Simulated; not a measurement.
**WH+ (quintet): PBE, BLYP, r2SCAN, B97M-V, PBE0, B3LYP, wB97M-V, B2PLYP over vertical gaps between states, def2-QZVPP**

Aim: run WH+ (quintet) with these functionals over vertical gaps between states, and hold them against the top wave-function level at the same points.

Program: an electronic-structure code, Gaussian basis. Level of theory: def2-QZVPP, all electrons in the functionals, frozen cores in the correlation of double hybrids and RPA. These are calculated values, not measurements.

The runs, in order: PBE, BLYP, r2SCAN, B97M-V, PBE0, B3LYP, wB97M-V, B2PLYP, at charge 1, quintet; charge 1, triplet; charge 1, septet.

**1. The system**

The geometry is a PBE0/def2-TZVP stationary point (not a proven minimum). No spin-orbit coupling is included. Elements past krypton take def2 core potentials.

2 atoms, charge 1, spin multiplicity 5.

Atoms are counted from 1 here; the program's logs count them from 0.

Bond lengths: W1–H2 1.690 Å.

No dispersion term is added; B97M-V, wB97M-V hold VV10 nonlocal correlation. B3LYP takes the VWN-RPA correlation.

The geometry shown and the zero of energy belong to the point charge 1, quintet. The yardstick, UCCSD(T), and other wave-function levels (R restricted, U unrestricted, valence and pair active spaces) come from earlier runs.

**2. PBE, charge 1, quintet**

Input file in.yaml:

```yaml
crystal:
  periodic: [false, false, false]
  atoms:
    - {symbol: W, position_ang: [0.000000, 0.000000, 0.000000]}
    - {symbol: H, position_ang: [0.000000, 0.000000, 1.689800]}
basis:
  gaussian: {orbitals: "def2-QZVPP.json"}
total_charge: 1
magnetization: {spin_polarized: true, initial_magnetization: 4}
hamiltonian: {xc: {name: PBE}}
output: {orbitals: {seedname: orbitals}}
```

Command:

```sh
> dft run in.yaml --threads 2 --pin off --events-out ev --progress --plain --max-ram 24576MiB --backend cuda --devices 0, --max-vram 18GiB
```

Log:

```text
Functional definition: PBE
  name "PBE"
  cite "Perdew, Burke & Ernzerhof, Phys. Rev. Lett. 77, 3865 (1996) doi:10.1103/PhysRevLett.77.3865"
  parent pbe
  parameter kappa = 0.804
  parameter beta = 0.06672455060314922
  exchange = pbe_x(kappa = kappa, mu = beta*pi^2/3)
  correlation = pbe_c(beta = beta)
485 factors; their error is unknown
mean field evaluation 1: about -1826.7867 eV, gradient 2.7e1 eV
mean field evaluation 2: about -1824.9287 eV, gradient 3.4e1 eV
mean field evaluation 4: about -1830.3473 eV, gradient 6.9e0 eV
mean field evaluation 8: about -1830.3465 eV, gradient 5.3e0 eV
mean field evaluation 16: about -1830.4790 eV, gradient 2.0e-5 eV
mean field evaluation 32: about -1830.5108 eV, gradient 6.5e-6 eV
mean field evaluation 64: about -1830.4675 eV, gradient 1.5e-1 eV
mean field evaluation 96: about -1830.4675 eV, gradient 1.5e-3 eV
mean field evaluation 128: about -1830.4517 eV, gradient 2.6e-1 eV
mean field evaluation 160: about -1830.5108 eV, gradient 2.6e-6 eV
mean field -1830.51082607 eV, -67.2700320933 hartree, gradient 2.6e-6 eV, S^2 6.014544; 15 other end points of the search recorded, 0 dependent functions left out
reference -1830.51086239 eV, -67.2700334281 hartree; 9, 5 occupied and 102, 106 virtual orbitals, 485 factors
Total energy: -1830.51086239 eV, -67.2700334281 hartree
```

Wall time 37 s (1 × H100 (card shared with other runs) with 2 threads of AMD EPYC 7R13, shared host); peak host memory 0.79 GiB.

From the report: ⟨S²⟩ of the determinant 6.015 (pure quintet: 6.00).

**3. PBE, charge 1, triplet**

in.yaml, as its differences from that of step 2:

```diff
@@ -8,3 +8,3 @@
 total_charge: 1
-magnetization: {spin_polarized: true, initial_magnetization: 4}
+magnetization: {spin_polarized: true, initial_magnetization: 2}
 hamiltonian: {xc: {name: PBE}}
```

The command is unchanged.

Log, cut to the lines that bear on the results:

```text
Functional definition: PBE
  name "PBE"
  cite "Perdew, Burke & Ernzerhof, Phys. Rev. Lett. 77, 3865 (1996) doi:10.1103/PhysRevLett.77.3865"
  parent pbe
[...]
485 factors; their error is unknown
[...]
mean field -1829.72163667 eV, -67.2410299178 hartree, gradient 2.0e-6 eV, S^2 2.997312; 33 other end points of the search recorded, 0 dependent functions left out
reference -1829.72166973 eV, -67.2410311326 hartree; 8, 6 occupied and 103, 105 virtual orbitals, 485 factors
Total energy: -1829.72166973 eV, -67.2410311326 hartree
```

Run time: 31 s. Hardware: 1 × H100 (card shared with other runs) with 2 threads of AMD EPYC 7R13, shared host; peak host memory 0.79 GiB.

From the report: ⟨S²⟩ of the determinant 2.997 (pure triplet: 2.00). The determinant of PBE (⟨S²⟩ 3.00) is far from a pure spin state, so its energy mixes those of several spin states; that is harmless only where they are near-degenerate.

From charge 1, quintet: +76.1 kJ/mol.

**4. PBE, charge 1, septet**

in.yaml, as its differences from that of step 3:

```diff
@@ -8,3 +8,3 @@
 total_charge: 1
-magnetization: {spin_polarized: true, initial_magnetization: 2}
+magnetization: {spin_polarized: true, initial_magnetization: 6}
 hamiltonian: {xc: {name: PBE}}
```

Same command.

Log:

```text
Functional definition: PBE
  name "PBE"
  cite "Perdew, Burke & Ernzerhof, Phys. Rev. Lett. 77, 3865 (1996) doi:10.1103/PhysRevLett.77.3865"
  parent pbe
  parameter kappa = 0.804
  parameter beta = 0.06672455060314922
  exchange = pbe_x(kappa = kappa, mu = beta*pi^2/3)
  correlation = pbe_c(beta = beta)
485 factors; their error is unknown
mean field evaluation 1: about -1824.4271 eV, gradient 2.8e1 eV
mean field evaluation 2: about -1822.9607 eV, gradient 3.2e1 eV
mean field evaluation 4: about -1828.0153 eV, gradient 1.3e0 eV
mean field evaluation 8: about -1828.0209 eV, gradient 4.2e-2 eV
mean field -1828.02086893 eV, -67.1785278563 hartree, gradient 7.3e-5 eV, S^2 12.000687; 0 other end points of the search recorded, 0 dependent functions left out
reference -1828.02090977 eV, -67.1785293568 hartree; 10, 4 occupied and 101, 107 virtual orbitals, 485 factors
Total energy: -1828.02090977 eV, -67.1785293568 hartree
```

Wall time 4 s (1 × H100 (card shared with other runs) with 2 threads of AMD EPYC 7R13, shared host); peak host memory 0.77 GiB.

From the report: ⟨S²⟩ of the determinant 12.001 (pure septet: 12.00).

From charge 1, quintet: +240.2 kJ/mol.

**5. BLYP, charge 1, quintet**

in.yaml, as its differences from that of step 4:

```diff
@@ -8,4 +8,3 @@
 total_charge: 1
-magnetization: {spin_polarized: true, initial_magnetization: 6}
-hamiltonian: {xc: {name: PBE}}
-output: {orbitals: {seedname: orbitals}}
+magnetization: {spin_polarized: true, initial_magnetization: 4}
+hamiltonian: {xc: {name: BLYP}}
```

Same command.

Log, cut to the lines that bear on the results:

```text
Functional definition: BLYP
  name "BLYP"
  cite "Becke, Phys. Rev. A 38, 3098 (1988) doi:10.1103/PhysRevA.38.3098"
  cite "Lee, Yang & Parr, Phys. Rev. B 37, 785 (1988) doi:10.1103/PhysRevB.37.785"
[...]
485 factors; their error is unknown
[...]
mean field -1829.24819752 eV, -67.2236313501 hartree, gradient 2.7e-6 eV, S^2 6.009507; 15 other end points of the search recorded, 0 dependent functions left out
reference -1829.24843746 eV, -67.2236401677 hartree; 9, 5 occupied and 102, 106 virtual orbitals, 485 factors
Total energy: -1829.24843746 eV, -67.2236401677 hartree
```

Wall time 20 s (1 × H100 (card shared with other runs) with 2 threads of AMD EPYC 7R13, shared host); peak host memory 0.79 GiB.

From the report: ⟨S²⟩ of the determinant 6.010 (pure quintet: 6.00).

**6. BLYP, charge 1, triplet**

in.yaml, as its differences from that of step 5:

```diff
@@ -8,3 +8,3 @@
 total_charge: 1
-magnetization: {spin_polarized: true, initial_magnetization: 4}
+magnetization: {spin_polarized: true, initial_magnetization: 2}
 hamiltonian: {xc: {name: BLYP}}
```

Launched as before.

Log, cut to the lines that bear on the results:

```text
Functional definition: BLYP
  name "BLYP"
  cite "Becke, Phys. Rev. A 38, 3098 (1988) doi:10.1103/PhysRevA.38.3098"
  cite "Lee, Yang & Parr, Phys. Rev. B 37, 785 (1988) doi:10.1103/PhysRevB.37.785"
[...]
485 factors; their error is unknown
[...]
mean field -1828.64336671 eV, -67.2014042275 hartree, gradient 3.8e-6 eV, S^2 2.983879; 29 other end points of the search recorded, 0 dependent functions left out
reference -1828.64360445 eV, -67.2014129643 hartree; 8, 6 occupied and 103, 105 virtual orbitals, 485 factors
Total energy: -1828.64360445 eV, -67.2014129643 hartree
```

Run time: 33 s. Hardware: 1 × H100 (card shared with other runs) with 2 threads of AMD EPYC 7R13, shared host; peak host memory 0.8 GiB.

From the report: ⟨S²⟩ of the determinant 2.984 (pure triplet: 2.00). The determinant of BLYP (⟨S²⟩ 2.98) is far from a pure spin state, so its energy mixes those of several spin states; that is harmless only where they are near-degenerate.

From charge 1, quintet: +58.4 kJ/mol.

**7. BLYP, charge 1, septet**

in.yaml, as its differences from that of step 6:

```diff
@@ -8,3 +8,3 @@
 total_charge: 1
-magnetization: {spin_polarized: true, initial_magnetization: 2}
+magnetization: {spin_polarized: true, initial_magnetization: 6}
 hamiltonian: {xc: {name: BLYP}}
```

Same command.

Log:

```text
Functional definition: BLYP
  name "BLYP"
  cite "Becke, Phys. Rev. A 38, 3098 (1988) doi:10.1103/PhysRevA.38.3098"
  cite "Lee, Yang & Parr, Phys. Rev. B 37, 785 (1988) doi:10.1103/PhysRevB.37.785"
  parameter beta = 0.0042
  parameter a = 0.04918
  parameter b = 0.132
  parameter c = 0.2533
  parameter d = 0.349
  exchange = b88_x(beta = beta)
  correlation = lyp_c(a = a, b = b, c = c, d = d)
485 factors; their error is unknown
mean field evaluation 1: about -1822.5006 eV, gradient 2.8e1 eV
mean field evaluation 2: about -1820.7969 eV, gradient 3.4e1 eV
mean field evaluation 4: about -1826.2874 eV, gradient 1.3e0 eV
mean field evaluation 8: about -1826.2933 eV, gradient 3.4e-3 eV
mean field evaluation 16: about -1826.2933 eV, gradient 8.4e-6 eV
mean field -1826.29331380 eV, -67.1150413762 hartree, gradient 8.4e-6 eV, S^2 12.000243; 0 other end points of the search recorded, 0 dependent functions left out
reference -1826.29357080 eV, -67.1150508205 hartree; 10, 4 occupied and 101, 107 virtual orbitals, 485 factors
Total energy: -1826.29357080 eV, -67.1150508205 hartree
```

It took 4.1 s on 1 × H100 (card shared with other runs) with 2 threads of AMD EPYC 7R13, shared host; peak host memory 0.77 GiB.

From the report: ⟨S²⟩ of the determinant 12.000 (pure septet: 12.00).

From charge 1, quintet: +285.1 kJ/mol.

**8. r2SCAN, charge 1, quintet**

in.yaml, as its differences from that of step 7:

```diff
@@ -8,3 +8,3 @@
 total_charge: 1
-magnetization: {spin_polarized: true, initial_magnetization: 6}
-hamiltonian: {xc: {name: BLYP}}
+magnetization: {spin_polarized: true, initial_magnetization: 4}
+hamiltonian: {xc: {name: r2SCAN}}
```

Same command.

Log, cut to the lines that bear on the results:

```text
Functional definition: r2SCAN
  name "r2SCAN"
  cite "Furness, Kaplan, Ning, Perdew & Sun, J. Phys. Chem. Lett. 11, 8208 (2020) doi:10.1021/acs.jpclett.0c02405"
  cite "Furness, Kaplan, Ning, Perdew & Sun, J. Phys. Chem. Lett. 11, 9248 (2020) doi:10.1021/acs.jpclett.0c03077"
  parent r2scan
[...]
485 factors; their error is unknown
[...]
mean field -1830.81775494 eV, -67.2813115211 hartree, gradient 4.9e-6 eV, S^2 6.023433; 15 other end points of the search recorded, 0 dependent functions left out
reference -1830.81776681 eV, -67.2813119573 hartree; 9, 5 occupied and 102, 106 virtual orbitals, 485 factors
Total energy: -1830.81776681 eV, -67.2813119573 hartree
```

Wall time 47 s (1 × H100 (card shared with other runs) with 2 threads of AMD EPYC 7R13, shared host); peak host memory 0.81 GiB.

From the report: ⟨S²⟩ of the determinant 6.023 (pure quintet: 6.00).

**9. r2SCAN, charge 1, triplet**

in.yaml, as its differences from that of step 8:

```diff
@@ -8,3 +8,3 @@
 total_charge: 1
-magnetization: {spin_polarized: true, initial_magnetization: 4}
+magnetization: {spin_polarized: true, initial_magnetization: 2}
 hamiltonian: {xc: {name: r2SCAN}}
```

Same command.

Log, cut to the lines that bear on the results:

```text
Functional definition: r2SCAN
  name "r2SCAN"
  cite "Furness, Kaplan, Ning, Perdew & Sun, J. Phys. Chem. Lett. 11, 8208 (2020) doi:10.1021/acs.jpclett.0c02405"
  cite "Furness, Kaplan, Ning, Perdew & Sun, J. Phys. Chem. Lett. 11, 9248 (2020) doi:10.1021/acs.jpclett.0c03077"
  parent r2scan
[...]
485 factors; their error is unknown
[...]
mean field -1830.01396091 eV, -67.2517726353 hartree, gradient 2.1e-6 eV, S^2 2.998541; 17 other end points of the search recorded, 0 dependent functions left out
reference -1830.01397214 eV, -67.2517730482 hartree; 8, 6 occupied and 103, 105 virtual orbitals, 485 factors
Total energy: -1830.01397214 eV, -67.2517730482 hartree
```

Wall time 38 s (1 × H100 (card shared with other runs) with 2 threads of AMD EPYC 7R13, shared host); peak host memory 0.82 GiB.

From the report: ⟨S²⟩ of the determinant 2.999 (pure triplet: 2.00). The determinant of r2SCAN (⟨S²⟩ 3.00) is far from a pure spin state, so its energy mixes those of several spin states; that is harmless only where they are near-degenerate.

From charge 1, quintet: +77.6 kJ/mol.

**10. r2SCAN, charge 1, septet**

in.yaml, as its differences from that of step 9:

```diff
@@ -8,3 +8,3 @@
 total_charge: 1
-magnetization: {spin_polarized: true, initial_magnetization: 2}
+magnetization: {spin_polarized: true, initial_magnetization: 6}
 hamiltonian: {xc: {name: r2SCAN}}
```

Launched as before.

Log:

```text
Functional definition: r2SCAN
  name "r2SCAN"
  cite "Furness, Kaplan, Ning, Perdew & Sun, J. Phys. Chem. Lett. 11, 8208 (2020) doi:10.1021/acs.jpclett.0c02405"
  cite "Furness, Kaplan, Ning, Perdew & Sun, J. Phys. Chem. Lett. 11, 9248 (2020) doi:10.1021/acs.jpclett.0c03077"
  parent r2scan
  parameter k0 = 0.174
  parameter k1 = 0.065
  parameter a1 = 4.9479
  exchange = r2scan_x(k0 = k0, k1 = k1, a1 = a1)
  correlation = r2scan_c
485 factors; their error is unknown
mean field evaluation 1: about -1825.4745 eV, gradient 2.6e1 eV
mean field evaluation 2: about -1825.6209 eV, gradient 2.5e1 eV
mean field evaluation 4: about -1828.5711 eV, gradient 1.0e0 eV
mean field evaluation 8: about -1828.5749 eV, gradient 4.2e-2 eV
mean field -1828.57492097 eV, -67.1988888930 hartree, gradient 5.6e-6 eV, S^2 12.001779; 0 other end points of the search recorded, 0 dependent functions left out
reference -1828.57493273 eV, -67.1988893253 hartree; 10, 4 occupied and 101, 107 virtual orbitals, 485 factors
Total energy: -1828.57493273 eV, -67.1988893253 hartree
```

Wall time 3 s (1 × H100 (card shared with other runs) with 2 threads of AMD EPYC 7R13, shared host); peak host memory 0.8 GiB.

From the report: ⟨S²⟩ of the determinant 12.002 (pure septet: 12.00).

From charge 1, quintet: +216.4 kJ/mol.

**11. B97M-V, charge 1, quintet**

in.yaml, as its differences from that of step 10:

```diff
@@ -8,3 +8,3 @@
 total_charge: 1
-magnetization: {spin_polarized: true, initial_magnetization: 6}
-hamiltonian: {xc: {name: r2SCAN}}
+magnetization: {spin_polarized: true, initial_magnetization: 4}
+hamiltonian: {xc: {name: B97M-V}}
```

The command is unchanged.

Log, cut to the lines that bear on the results:

```text
Functional definition: B97M-V
  name "B97M-V"
  cite "Mardirossian & Head-Gordon, J. Chem. Phys. 142, 074111 (2015) doi:10.1063/1.4907719"
  cite "Becke, J. Chem. Phys. 107, 8554 (1997) doi:10.1063/1.475007"
  cite "Vydrov & Van Voorhis, J. Chem. Phys. 133, 244103 (2010) doi:10.1063/1.3521275"
  # Of w^i u^j: cxij and so on, Table III.
[...]
  gx(w, u) = cx00 + cx01*u + cx02*u^2 + (cx10 + cx11*u)*w
  gss(w, u) = css00 + css02*u^2 + css10*w + (css32*w^3 + css42*w^4)*u^2
  gos(w, u) = cos00 + cos01*u + cos03*u^3 + cos10*w + cos32*w^3*u^2
[...]
      + integral(e_c_pw_mod_opposite_spin*gos(b97_w_opposite, b97_u_opposite)) + vv10(b, c)
485 factors; their error is unknown
[...]
mean field -1829.80887727 eV, -67.2442359507 hartree, gradient 4.1e-6 eV, S^2 6.021770; 11 other end points of the search recorded, 0 dependent functions left out
reference -1829.80893014 eV, -67.2442378936 hartree; 9, 5 occupied and 102, 106 virtual orbitals, 485 factors
Total energy: -1829.80893014 eV, -67.2442378936 hartree
```

It took 56 s on 1 × H100 (card shared with other runs) with 2 threads of AMD EPYC 7R13, shared host; peak host memory 0.88 GiB.

From the report: ⟨S²⟩ of the determinant 6.022 (pure quintet: 6.00).

**12. B97M-V, charge 1, triplet**

in.yaml, as its differences from that of step 11:

```diff
@@ -8,3 +8,3 @@
 total_charge: 1
-magnetization: {spin_polarized: true, initial_magnetization: 4}
+magnetization: {spin_polarized: true, initial_magnetization: 2}
 hamiltonian: {xc: {name: B97M-V}}
```

Launched as before.

Log, cut to the lines that bear on the results:

```text
Functional definition: B97M-V
  name "B97M-V"
  cite "Mardirossian & Head-Gordon, J. Chem. Phys. 142, 074111 (2015) doi:10.1063/1.4907719"
  cite "Becke, J. Chem. Phys. 107, 8554 (1997) doi:10.1063/1.475007"
  cite "Vydrov & Van Voorhis, J. Chem. Phys. 133, 244103 (2010) doi:10.1063/1.3521275"
  # Of w^i u^j: cxij and so on, Table III.
[...]
  gx(w, u) = cx00 + cx01*u + cx02*u^2 + (cx10 + cx11*u)*w
  gss(w, u) = css00 + css02*u^2 + css10*w + (css32*w^3 + css42*w^4)*u^2
  gos(w, u) = cos00 + cos01*u + cos03*u^3 + cos10*w + cos32*w^3*u^2
[...]
      + integral(e_c_pw_mod_opposite_spin*gos(b97_w_opposite, b97_u_opposite)) + vv10(b, c)
485 factors; their error is unknown
[...]
mean field -1828.78294025 eV, -67.2065334608 hartree, gradient 3.7e-6 eV, S^2 2.921754; 32 other end points of the search recorded, 0 dependent functions left out
reference -1828.78298896 eV, -67.2065352506 hartree; 8, 6 occupied and 103, 105 virtual orbitals, 485 factors
Total energy: -1828.78298896 eV, -67.2065352506 hartree
```

It took 50 s on 1 × H100 (card shared with other runs) with 2 threads of AMD EPYC 7R13, shared host; peak host memory 0.88 GiB.

From the report: ⟨S²⟩ of the determinant 2.922 (pure triplet: 2.00). The determinant of B97M-V (⟨S²⟩ 2.92) is far from a pure spin state, so its energy mixes those of several spin states; that is harmless only where they are near-degenerate.

From charge 1, quintet: +99.0 kJ/mol.

**13. B97M-V, charge 1, septet**

in.yaml, as its differences from that of step 12:

```diff
@@ -8,3 +8,3 @@
 total_charge: 1
-magnetization: {spin_polarized: true, initial_magnetization: 2}
+magnetization: {spin_polarized: true, initial_magnetization: 6}
 hamiltonian: {xc: {name: B97M-V}}
```

The command is unchanged.

Log, cut to the lines that bear on the results:

```text
Functional definition: B97M-V
  name "B97M-V"
  cite "Mardirossian & Head-Gordon, J. Chem. Phys. 142, 074111 (2015) doi:10.1063/1.4907719"
  cite "Becke, J. Chem. Phys. 107, 8554 (1997) doi:10.1063/1.475007"
  cite "Vydrov & Van Voorhis, J. Chem. Phys. 133, 244103 (2010) doi:10.1063/1.3521275"
  # Of w^i u^j: cxij and so on, Table III.
[...]
  gx(w, u) = cx00 + cx01*u + cx02*u^2 + (cx10 + cx11*u)*w
  gss(w, u) = css00 + css02*u^2 + css10*w + (css32*w^3 + css42*w^4)*u^2
  gos(w, u) = cos00 + cos01*u + cos03*u^3 + cos10*w + cos32*w^3*u^2
[...]
      + integral(e_c_pw_mod_opposite_spin*gos(b97_w_opposite, b97_u_opposite)) + vv10(b, c)
485 factors; their error is unknown
[...]
mean field -1827.13456283 eV, -67.1459567077 hartree, gradient 3.1e-5 eV, S^2 12.000820; 0 other end points of the search recorded, 0 dependent functions left out
reference -1827.13462464 eV, -67.1459589791 hartree; 10, 4 occupied and 101, 107 virtual orbitals, 485 factors
Total energy: -1827.13462464 eV, -67.1459589791 hartree
```

It took 4.8 s on 1 × H100 (card shared with other runs) with 2 threads of AMD EPYC 7R13, shared host; peak host memory 0.86 GiB.

From the report: ⟨S²⟩ of the determinant 12.001 (pure septet: 12.00).

From charge 1, quintet: +258.0 kJ/mol.

**14. PBE0, charge 1, quintet**

in.yaml, as its differences from that of step 13:

```diff
@@ -8,3 +8,4 @@
 total_charge: 1
-magnetization: {spin_polarized: true, initial_magnetization: 6}
-hamiltonian: {xc: {name: B97M-V}}
+magnetization: {spin_polarized: true, initial_magnetization: 4}
+hamiltonian: {xc: {name: PBE0}}
+output: {orbitals: {seedname: orbitals}}
```

Launched as before.

Log, cut to the lines that bear on the results:

```text
Functional definition: PBE0
  name "PBE0"
  cite "Adamo & Barone, J. Chem. Phys. 110, 6158 (1999) doi:10.1063/1.478522"
  cite "Perdew, Burke & Ernzerhof, Phys. Rev. Lett. 77, 3865 (1996) doi:10.1103/PhysRevLett.77.3865"
  parent pbe
[...]
540 factors; their error is unknown
[...]
mean field -1829.53906628 eV, -67.2343205797 hartree, gradient 9.2e-6 eV, S^2 6.019436; 8 other end points of the search recorded, 0 dependent functions left out
reference -1829.53909302 eV, -67.2343215625 hartree; 9, 5 occupied and 102, 106 virtual orbitals, 540 factors
Total energy: -1829.53909302 eV, -67.2343215625 hartree
```

It took 15 s on 1 × H100 (card shared with other runs) with 2 threads of AMD EPYC 7R13, shared host; peak host memory 0.8 GiB.

From the report: ⟨S²⟩ of the determinant 6.019 (pure quintet: 6.00).

**15. PBE0, charge 1, triplet**

in.yaml, as its differences from that of step 14:

```diff
@@ -8,3 +8,3 @@
 total_charge: 1
-magnetization: {spin_polarized: true, initial_magnetization: 4}
+magnetization: {spin_polarized: true, initial_magnetization: 2}
 hamiltonian: {xc: {name: PBE0}}
```

Same command.

Log, cut to the lines that bear on the results:

```text
Functional definition: PBE0
  name "PBE0"
  cite "Adamo & Barone, J. Chem. Phys. 110, 6158 (1999) doi:10.1063/1.478522"
  cite "Perdew, Burke & Ernzerhof, Phys. Rev. Lett. 77, 3865 (1996) doi:10.1103/PhysRevLett.77.3865"
  parent pbe
[...]
540 factors; their error is unknown
[...]
mean field -1828.69649763 eV, -67.2033567528 hartree, gradient 1.6e-6 eV, S^2 2.999189; 12 other end points of the search recorded, 0 dependent functions left out
reference -1828.69652188 eV, -67.2033576442 hartree; 8, 6 occupied and 103, 105 virtual orbitals, 540 factors
Total energy: -1828.69652188 eV, -67.2033576442 hartree
```

Wall time 7.5 s (1 × H100 (card shared with other runs) with 2 threads of AMD EPYC 7R13, shared host); peak host memory 0.8 GiB.

From the report: ⟨S²⟩ of the determinant 2.999 (pure triplet: 2.00). The determinant of PBE0 (⟨S²⟩ 3.00) is far from a pure spin state, so its energy mixes those of several spin states; that is harmless only where they are near-degenerate.

From charge 1, quintet: +81.3 kJ/mol.

(Part 1 of 2 ends here.)
